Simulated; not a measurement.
ZnCdO2: the effect of target pressure

ZnCdO2:

```
Cd Zn O
1.0
     3.44643    0.00000    0.00000
    -1.72322    2.98470    0.00000
     0.00000    0.00000    5.70527
Cd Zn O
1 1 2
Direct
  0.66667 0.33333 0.49044
  0.00000 0.00000 0.99694
  0.00000 0.00000 0.65063
  0.66667 0.33333 0.09799
```

The cell comes from a database or a generator and needn't be the stable form of this composition.

Alike in all runs:

```yaml
Program: an electronic-structure code
Task: relaxation of cell and atoms
Functional: PBEsol
Potentials_or_basis: built-in PAW
Cutoff: "420 eV (not typed: the program's choice for these potentials)"
k_mesh: 9 × 9 × 5
Occupations: fermi-dirac, width 0.05 eV
Spin: no spin polarisation
```

Each run relaxes the cell or the atoms first.

```tsv
target pressure	relaxed volume (Å³/atom)
0 GPa	13.80
2 GPa	13.57
5 GPa	13.26
10 GPa	12.81
20 GPa	12.07
30 GPa	?
```

Task: What does the run with target pressure 30 GPa give?

Result: Relaxed volume 11.45 Å³/atom.

Worked out: In Murnaghan's law V^(-B') rises as a straight line in P. The other rows fit best with B' = 3.4, V0 = 13.80 Å³/atom and B0 = 118 GPa, which gives 11.49 Å³/atom at 30 GPa, against the run's 11.45.

Caveats: the plane-wave basis is chosen anew once the cell has moved, so the energies of steps on either side of that aren't comparable; the PAW data sets come from PBE, with cores solved anew for the run's functional, which leaves a small shift of forces and pressure; the volume moved by over 15 % (some runs).

Time and hardware: 6 timed runs behind this (PBEsol cell relaxation; inputs of 4 atoms) needed 36 to 53 s of wall time each (median 45 s), on 2 threads of Arm Neoverse V1. Launch command: `dft run input.yaml --threads 2 --pin off --max-ram 5632MiB --backend cpu --events-out ev --progress --plain --runs-dir out`. The hosts were shared, and the program was a development build.
